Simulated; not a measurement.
Program: an electronic-structure code.

Input:

```yaml
crystal:
  lattice:
    - [0.0, 3.952, 3.952]
    - [3.952, 0.0, 3.952]
    - [3.952, 3.952, 0.0]
  atoms:
    - { symbol: Mg, position: [-0.01178765, -0.01116026, 0.03483012] }
    - { symbol: O, position: [0.2475525, 0.24815856, 0.25682787] }
    - { symbol: Mg, position: [-0.01176713, -0.01116747, 0.48952932] }
    - { symbol: O, position: [0.24757591, 0.24819861, 0.74891764] }
    - { symbol: Mg, position: [0.00062194, 0.49979663, 0.00051464] }
    - { symbol: O, position: [0.25885236, 0.74705023, 0.24773154] }
    - { symbol: Mg, position: [-0.0117876, 0.53413275, 0.48953471] }
    - { symbol: O, position: [0.24757094, 0.7560593, 0.74889129] }
    - { symbol: Mg, position: [0.49917975, 0.00121806, 0.00051781] }
    - { symbol: O, position: [0.74645313, 0.25944163, 0.2477427] }
    - { symbol: Mg, position: [0.53350174, -0.01116947, 0.48952906] }
    - { symbol: O, position: [0.75540521, 0.24819748, 0.74891475] }
    - { symbol: Mg, position: [0.4991601, 0.4997945, 0.00051355] }
    - { symbol: O, position: [0.74645665, 0.74705037, 0.24773043] }
    - { symbol: Mg, position: [0.49919169, 0.49981172, 0.50189915] }
    - { symbol: O, position: [0.74645863, 0.74706425, 0.76010992] }
    - { symbol: Li, position: [0.12445763, 0.12518901, 0.62600681] }
magnetization:
  spin_polarized: true
basis:
  ecutwfc: 420.0
kpoints:
  mp_grid: { grid: [3, 3, 3] }
hamiltonian:
  xc: pbe
  pseudopotentials: { kind: paw, paw: { folder: soft_1 } }
scf:
  occupations: { method: fermi_dirac, width: 0.02 }
  lower_state_search: "off"
  max_iter: 91
neb:
  images: 3
  f_tol: 0.05
  initial_path: idpp
  max_iterations: 8
  optimiser: fire
  final_atoms:
    - { symbol: Mg, position: [-0.01178765, -0.01116026, 0.03483012] }
    - { symbol: O, position: [0.2475525, 0.24815856, 0.25682787] }
    - { symbol: Mg, position: [-0.01176713, -0.01116747, 0.48952932] }
    - { symbol: O, position: [0.24757591, 0.24819861, 0.74891764] }
    - { symbol: Mg, position: [0.00062194, 0.49979663, 0.00051464] }
    - { symbol: O, position: [0.25885236, 0.74705023, 0.24773154] }
    - { symbol: Mg, position: [-0.0117876, 0.53413275, 0.48953471] }
    - { symbol: O, position: [0.24757094, 0.7560593, 0.74889129] }
    - { symbol: Mg, position: [0.49917975, 0.00121806, 0.00051781] }
    - { symbol: O, position: [0.74645313, 0.25944163, 0.2477427] }
    - { symbol: Mg, position: [0.53350174, -0.01116947, 0.48952906] }
    - { symbol: O, position: [0.75540521, 0.24819748, 0.74891475] }
    - { symbol: Mg, position: [0.4991601, 0.4997945, 0.00051355] }
    - { symbol: O, position: [0.74645665, 0.74705037, 0.24773043] }
    - { symbol: Mg, position: [0.49919169, 0.49981172, 0.50189915] }
    - { symbol: O, position: [0.74645863, 0.74706425, 0.76010992] }
    - { symbol: Li, position: [0.12445763, 0.12518901, 0.62600681] }
  order_check: true
```

Run as:

```bash
$ dft run input.yaml --threads 4 --pin off --max-ram 10240MiB --backend cpu --events-out ev --progress --plain --runs-dir out
```

Q: Does this input run?

A: The program refused the input.

```
Error: invalid value for `neb.final_atoms`: is identical to crystal.atoms — the two endpoints must differ for a path to exist
```

Cost: the PBE path search behind this (17 atoms in its input) lasted 0.02 s of wall time on 4 threads of AMD EPYC 9R45 (Zen 5). The host was shared, and the program was a development build.
